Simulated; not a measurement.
# BF3H2S: single points with varied inputs

How do the results and run time of BF3H2S respond when the settings are drawn wide?

The runs use an electronic-structure code, Gaussian basis; the settings change from run to run.

### 1 The geometry

The geometry comes from an earlier relaxation with PBE0-D4 in a triple-zeta def2 set; it is a stationary point, not always the lowest conformer.

7 atoms, charge 0, spin multiplicity 1.

Atoms are counted from 1 here; the program's logs count them from 0.

Bond lengths: F1–B2 1.317 Å, B2–F3 1.319 Å, B2–F4 1.317 Å, S5–H6 1.342 Å, S5–H7 1.342 Å. Angles: F1–B2–F3 119.5°, F1–B2–F4 119.9°, F3–B2–F4 119.5°, H6–S5–H7 92.4°.

### 2 HF/def2-TZVP

Options: relativity set to none.

Input file in.yaml:

```yaml
crystal:
  periodic: [false, false, false]
  atoms:
    - {symbol: F, position_ang: [0.514097, -1.099425, 1.528312]}
    - {symbol: B, position_ang: [0.250393, -1.202826, 0.241962]}
    - {symbol: F, position_ang: [-1.001098, -1.327846, -0.156851]}
    - {symbol: F, position_ang: [1.228474, -1.415196, -0.614130]}
    - {symbol: S, position_ang: [0.278630, 1.617165, -0.161440]}
    - {symbol: H, position_ang: [-0.886439, 1.812909, 0.475694]}
    - {symbol: H, position_ang: [-0.322857, 1.547217, -1.359347]}
basis:
  gaussian: {orbitals: def2-TZVP}
hamiltonian: {xc: {name: HF}, pseudopotentials: {relativity: none}}
output: {forces: true}
```

Launch:

```
$ dft run in.yaml --threads 2 --pin off --events-out ev --progress --plain --max-ram 32768MiB --backend cpu
```

The program printed:

```text
Functional definition: HF
  name "HF"
  cite "Fock, Z. Phys. 61, 126 (1930) doi:10.1007/BF01340294"
  parent pbe
  exchange = exact_x
  correlation = 0
1226 factors; their error is unknown
mean field evaluation 1: about -19644.9206 eV, gradient 4.0e1 eV
mean field evaluation 2: about -19647.0700 eV, gradient 2.3e1 eV
mean field evaluation 4: about -19647.7325 eV, gradient 6.4e-1 eV
mean field evaluation 8: about -19648.0044 eV, gradient 5.6e-1 eV
mean field -19648.00463753 eV, -722.0508525334 hartree, gradient 9.3e-6 eV, S^2 0.000000; 0 other end points of the search recorded, 0 dependent functions left out
the calculation of the forces begins
reference -19648.00463753 eV, -722.0508525334 hartree; 25, 25 occupied and 148, 148 virtual orbitals, 1226 factors
Total energy: -19648.00463753 eV, -722.0508525334 hartree
Atom 0 at     0.514097    -1.099425     1.528312 Å, force    -0.196577    -0.079734    -0.923149 eV/Å
Atom 1 at     0.250393    -1.202826     0.241962 Å, force     0.025764    -0.425823     0.070412 eV/Å
Atom 2 at    -1.001098    -1.327846    -0.156851 Å, force     0.906229     0.104706     0.286990 eV/Å
Atom 3 at     1.228474    -1.415196    -0.614130 Å, force    -0.708395     0.145734     0.611339 eV/Å
Atom 4 at     0.278630     1.617165    -0.161440 Å, force    -0.707752     0.238827    -0.252200 eV/Å
Atom 5 at    -0.886439     1.812909     0.475694 Å, force     0.396585    -0.018617    -0.080897 eV/Å
Atom 6 at    -0.322857     1.547217    -1.359347 Å, force     0.284146     0.034908     0.287505 eV/Å
Dipole moment:    -0.228090     0.263622    -0.108721 e Å
```

It took 3.4 s on 2 threads, shared host.

Largest force 0.956 eV/Å, dipole 1.75 D.

### 3 B2PLYP/cc-pVTZ-DK

Options: multiplicity 3, atoms shaken by 0.15 Å, the search for lower states set to full.

Input file in.yaml:

```yaml
crystal:
  periodic: [false, false, false]
  atoms:
    - {symbol: F, position_ang: [0.739937, -1.012391, 1.449444]}
    - {symbol: B, position_ang: [0.310549, -1.163196, 0.348717]}
    - {symbol: F, position_ang: [-0.910717, -1.368071, 0.044591]}
    - {symbol: F, position_ang: [1.093798, -1.521545, -0.459544]}
    - {symbol: S, position_ang: [0.119454, 1.687970, -0.200761]}
    - {symbol: H, position_ang: [-0.821225, 1.827328, 0.406878]}
    - {symbol: H, position_ang: [-0.312275, 1.313877, -1.406046]}
basis:
  gaussian: {orbitals: cc-pVTZ-DK}
magnetization: {spin_polarized: true, initial_magnetization: 2}
hamiltonian: {xc: {name: B2PLYP}}
scf: {lower_state_search: full}
output: {forces: true}
```

Launched as before.

The program printed:

```text
Functional definition: B2PLYP
  name "B2PLYP"
  cite "Grimme, J. Chem. Phys. 124, 034108 (2006) doi:10.1063/1.2148954"
  cite "Becke, Phys. Rev. A 38, 3098 (1988) doi:10.1103/PhysRevA.38.3098"
  cite "Lee, Yang & Parr, Phys. Rev. B 37, 785 (1988) doi:10.1103/PhysRevB.37.785"
  parameter a = 0.53
  parameter c = 0.27
  exchange = (1 - a)*b88_x + a*exact_x
  correlation = (1 - c)*lyp_c + c*(mp2_os + mp2_ss)
1100 factors; integrals over basis functions are off by at most 9.2e-4 eV
mean field evaluation 1: about -19712.1301 eV, gradient 3.2e1 eV
mean field evaluation 2: about -19712.2694 eV, gradient 3.2e1 eV
mean field evaluation 4: about -19715.1400 eV, gradient 1.5e0 eV
mean field evaluation 8: about -19715.1838 eV, gradient 3.9e-1 eV
mean field evaluation 16: about -19715.1893 eV, gradient 8.7e-3 eV
mean field evaluation 32: about -19715.1893 eV, gradient 3.9e-6 eV
mean field evaluation 64: about -19715.1893 eV, gradient 9.6e-3 eV
mean field evaluation 96: about -19715.1893 eV, gradient 5.7e-3 eV
mean field evaluation 128: about -19715.1893 eV, gradient 1.4e-2 eV
mean field evaluation 160: about -19715.1892 eV, gradient 2.4e-2 eV
mean field evaluation 192: about -19715.1882 eV, gradient 1.0e-1 eV
mean field evaluation 224: about -19715.1892 eV, gradient 3.4e-2 eV
a density is far from that of the atoms, so the factors are made again for it
1114 factors; integrals over basis functions are off by at most 9.8e-4 eV
mean field evaluation 256: about -19715.1838 eV, gradient 3.9e-1 eV
mean field evaluation 288: about -19691.8052 eV, gradient 4.8e1 eV
mean field evaluation 320: about -19715.1892 eV, gradient 6.4e-5 eV
mean field evaluation 352: about -19715.1892 eV, gradient 1.3e-4 eV
mean field evaluation 384: about -19715.1892 eV, gradient 3.0e-4 eV
mean field evaluation 416: about -19715.1892 eV, gradient 9.8e-4 eV
mean field evaluation 448: about -19715.1892 eV, gradient 1.1e-3 eV
mean field evaluation 480: about -19715.1892 eV, gradient 2.1e-3 eV
mean field -19715.18924299 eV, -724.5198412446 hartree, gradient 1.6e-6 eV, S^2 2.009501; 9 other end points of the search recorded, 0 dependent functions left out
9 core orbitals not correlated: weight in the atoms' cores, before any rotation towards them, 1.000 or more for the frozen orbitals, at most 0.000 for the correlated occupied ones
reference -19715.18938657 eV, -724.5198465210 hartree; 17, 15 occupied and 156, 158 virtual orbitals, 1114 factors
second order -32.10884006 eV of doubles, -0.00000000 eV of singles
the calculation of the forces begins
Total energy: -19723.85877338 eV, -724.8384406102 hartree
Relativity: scalar
Atom 0 at     0.739937    -1.012391     1.449444 Å, force     2.135832     2.422039     9.363779 eV/Å
Atom 1 at     0.310549    -1.163196     0.348717 Å, force    -5.663916    -0.938685    -0.880667 eV/Å
Atom 2 at    -0.910717    -1.368071     0.044591 Å, force    -3.745162     0.662462    -0.056923 eV/Å
Atom 3 at     1.093798    -1.521545    -0.459544 Å, force     7.352041    -2.384472    -8.364064 eV/Å
Atom 4 at     0.119454     1.687970    -0.200761 Å, force    11.146588     0.854655     0.864056 eV/Å
Atom 5 at    -0.821225     1.827328     0.406878 Å, force    -8.700930     1.221515     5.116889 eV/Å
Atom 6 at    -0.312275     1.313877    -1.406046 Å, force    -2.524453    -1.837515    -6.043070 eV/Å
Dipole moment:    -0.024587     0.271250     0.296947 e Å
```

Run time: 2 min. Hardware: 2 threads, shared host; peak memory 0.94 GiB.

Largest force 11.388 eV/Å, dipole 1.94 D, ⟨S²⟩ 2.010.

### 4 HSE06/6-31G*

Set apart from the defaults: density fitting with def2-universal-jkfit, a grid of angular degree 11, D4 dispersion.

Input file in.yaml:

```yaml
crystal:
  periodic: [false, false, false]
  atoms:
    - {symbol: F, position_ang: [0.514097, -1.099425, 1.528312]}
    - {symbol: B, position_ang: [0.250393, -1.202826, 0.241962]}
    - {symbol: F, position_ang: [-1.001098, -1.327846, -0.156851]}
    - {symbol: F, position_ang: [1.228474, -1.415196, -0.614130]}
    - {symbol: S, position_ang: [0.278630, 1.617165, -0.161440]}
    - {symbol: H, position_ang: [-0.886439, 1.812909, 0.475694]}
    - {symbol: H, position_ang: [-0.322857, 1.547217, -1.359347]}
basis:
  gaussian: {orbitals: "6-31G*", fitting: {mean_field: def2-universal-jkfit}, final_grid: {core_spheres: 5, valence_spheres: 4, degree: 11}}
hamiltonian: {xc: {name: HSE06}, dispersion: d4}
```

The command is unchanged.

The program printed:

```text
Functional definition: HSE06
  name "HSE06"
  cite "Heyd, Scuseria & Ernzerhof, J. Chem. Phys. 118, 8207 (2003) doi:10.1063/1.1564060"
  cite "Krukau, Vydrov, Izmaylov & Scuseria, J. Chem. Phys. 125, 224106 (2006) doi:10.1063/1.2404663"
  cite "Heyd & Scuseria, J. Chem. Phys. 120, 7274 (2004) doi:10.1063/1.1668634"
  cite "Ernzerhof & Perdew, J. Chem. Phys. 109, 3313 (1998) doi:10.1063/1.476928"
  cite "Perdew, Burke & Ernzerhof, Phys. Rev. Lett. 77, 3865 (1996) doi:10.1103/PhysRevLett.77.3865"
  parent pbe
  parameter a = 0.25
  parameter omega = 0.11/bohr
  # The whole range is PBE's own exchange, as in plane waves. The composition of these papers is wPBEh.
  exchange = pbe_x - a*pbe_x_sr(omega) + a*exact_x_sr(omega)
  correlation = pbe_c
470 factors; integrals over basis functions are off by at most 7.6e-2 eV
470 factors; integrals over basis functions are off by at most 1.8e-7 eV
mean field evaluation 1: about -19683.6676 eV, gradient 3.9e1 eV
mean field evaluation 2: about -19682.1700 eV, gradient 5.1e1 eV
mean field evaluation 4: about -19685.8761 eV, gradient 5.5e-1 eV
mean field evaluation 8: about -19685.8676 eV, gradient 7.7e-2 eV
mean field -19685.86760500 eV, -723.4422909234 hartree, gradient 2.9e-5 eV, S^2 0.000000; 0 other end points of the search recorded, 0 dependent functions left out
reference -19685.86762485 eV, -723.4422916530 hartree; 25, 25 occupied and 58, 58 virtual orbitals, 470 factors
Total energy: -19685.96066326 eV, -723.4457107514 hartree
```

Wall time 1.3 s (2 threads, shared host).

### 5 B2PLYP/ANO-RCC-VTZP

Changes to in.yaml since step 4:

```diff
@@ -11,3 +11,3 @@
 basis:
-  gaussian: {orbitals: "6-31G*", fitting: {mean_field: def2-universal-jkfit}, final_grid: {core_spheres: 5, valence_spheres: 4, degree: 11}}
-hamiltonian: {xc: {name: HSE06}, dispersion: d4}
+  gaussian: {orbitals: ANO-RCC-VTZP}
+hamiltonian: {xc: {name: B2PLYP}}
```

Launched as before.

The program printed:

```text
Functional definition: B2PLYP
  name "B2PLYP"
  cite "Grimme, J. Chem. Phys. 124, 034108 (2006) doi:10.1063/1.2148954"
  cite "Becke, Phys. Rev. A 38, 3098 (1988) doi:10.1103/PhysRevA.38.3098"
  cite "Lee, Yang & Parr, Phys. Rev. B 37, 785 (1988) doi:10.1103/PhysRevB.37.785"
  parameter a = 0.53
  parameter c = 0.27
  exchange = (1 - a)*b88_x + a*exact_x
  correlation = (1 - c)*lyp_c + c*(mp2_os + mp2_ss)
1132 factors; integrals over basis functions are off by at most 1.1e-3 eV
mean field evaluation 1: about -19721.4220 eV, gradient 4.4e1 eV
mean field evaluation 2: about -19721.7111 eV, gradient 4.4e1 eV
mean field evaluation 4: about -19724.4446 eV, gradient 1.7e0 eV
mean field evaluation 8: about -19724.4704 eV, gradient 8.9e-2 eV
mean field evaluation 16: about -19724.4705 eV, gradient 1.2e-5 eV
mean field -19724.47045335 eV, -724.8609194344 hartree, gradient 3.1e-6 eV, S^2 0.000000; 0 other end points of the search recorded, 0 dependent functions left out
9 core orbitals not correlated: weight in the atoms' cores, before any rotation towards them, 1.000 or more for the frozen orbitals, at most 0.000 for the correlated occupied ones
reference -19724.47064005 eV, -724.8609262953 hartree; 16, 16 occupied and 157, 157 virtual orbitals, 1132 factors
second order -33.51885697 eV of doubles, -0.00000000 eV of singles
Total energy: -19733.52073143 eV, -725.1935110193 hartree
Relativity: scalar
```

It took 14 s on 2 threads, shared host; peak memory 0.48 GiB.

### 6 B2GP-PLYP/6-31G*

Options: multiplicity 3.

Changes to in.yaml since step 5:

```diff
@@ -11,3 +11,5 @@
 basis:
-  gaussian: {orbitals: ANO-RCC-VTZP}
-hamiltonian: {xc: {name: B2PLYP}}
+  gaussian: {orbitals: "6-31G*"}
+magnetization: {spin_polarized: true, initial_magnetization: 2}
+hamiltonian: {xc: {name: B2GP-PLYP}}
+output: {forces: true}
```

Same command.

The program printed:

```text
Functional definition: B2GP-PLYP
  name "B2GP-PLYP"
  cite "Karton, Tarnopolsky, Lamère, Schatz & Martin, J. Phys. Chem. A 112, 12868 (2008) doi:10.1021/jp801805p"
  cite "Becke, Phys. Rev. A 38, 3098 (1988) doi:10.1103/PhysRevA.38.3098"
  cite "Lee, Yang & Parr, Phys. Rev. B 37, 785 (1988) doi:10.1103/PhysRevB.37.785"
  parameter a = 0.65
  parameter c = 0.36
  exchange = (1 - a)*b88_x + a*exact_x
  correlation = (1 - c)*lyp_c + c*(mp2_os + mp2_ss)
744 factors; integrals over basis functions are off by at most 8.9e-4 eV
mean field evaluation 1: about -19668.2296 eV, gradient 2.7e1 eV
mean field evaluation 2: about -19668.2890 eV, gradient 2.7e1 eV
mean field evaluation 4: about -19670.7420 eV, gradient 1.5e0 eV
mean field evaluation 8: about -19670.7628 eV, gradient 6.6e-2 eV
mean field evaluation 16: about -19670.7630 eV, gradient 1.2e-3 eV
mean field evaluation 32: about -19670.7521 eV, gradient 7.6e-1 eV
mean field -19670.76303661 eV, -722.8872082733 hartree, gradient 7.5e-6 eV, S^2 2.009589; 2 other end points of the search recorded, 0 dependent functions left out
9 core orbitals not correlated: weight in the atoms' cores, before any rotation towards them, 1.000 or more for the frozen orbitals, at most 0.000 for the correlated occupied ones
reference -19670.76312854 eV, -722.8872116515 hartree; 17, 15 occupied and 57, 59 virtual orbitals, 744 factors
second order -21.60813754 eV of doubles, -0.00000000 eV of singles
the calculation of the forces begins
Total energy: -19678.54205805 eV, -723.1730820384 hartree
Atom 0 at     0.514097    -1.099425     1.528312 Å, force    -0.027761     0.288005    -0.035584 eV/Å
Atom 1 at     0.250393    -1.202826     0.241962 Å, force     0.226884    -1.413253     0.279378 eV/Å
Atom 2 at    -1.001098    -1.327846    -0.156851 Å, force    -0.039517     0.473450    -0.081688 eV/Å
Atom 3 at     1.228474    -1.415196    -0.614130 Å, force    -0.015758     0.280193    -0.062426 eV/Å
Atom 4 at     0.278630     1.617165    -0.161440 Å, force     5.761762    -0.239745     1.801141 eV/Å
Atom 5 at    -0.886439     1.812909     0.475694 Å, force    -3.347635     0.491218     0.336073 eV/Å
Atom 6 at    -0.322857     1.547217    -1.359347 Å, force    -2.557974     0.120131    -2.236894 eV/Å
Dipole moment:    -0.139428     0.132655    -0.062230 e Å
```

Wall time 12 s (2 threads, shared host).

Largest force 6.041 eV/Å, dipole 0.97 D, ⟨S²⟩ 2.010.

[end of part 1 of 2]
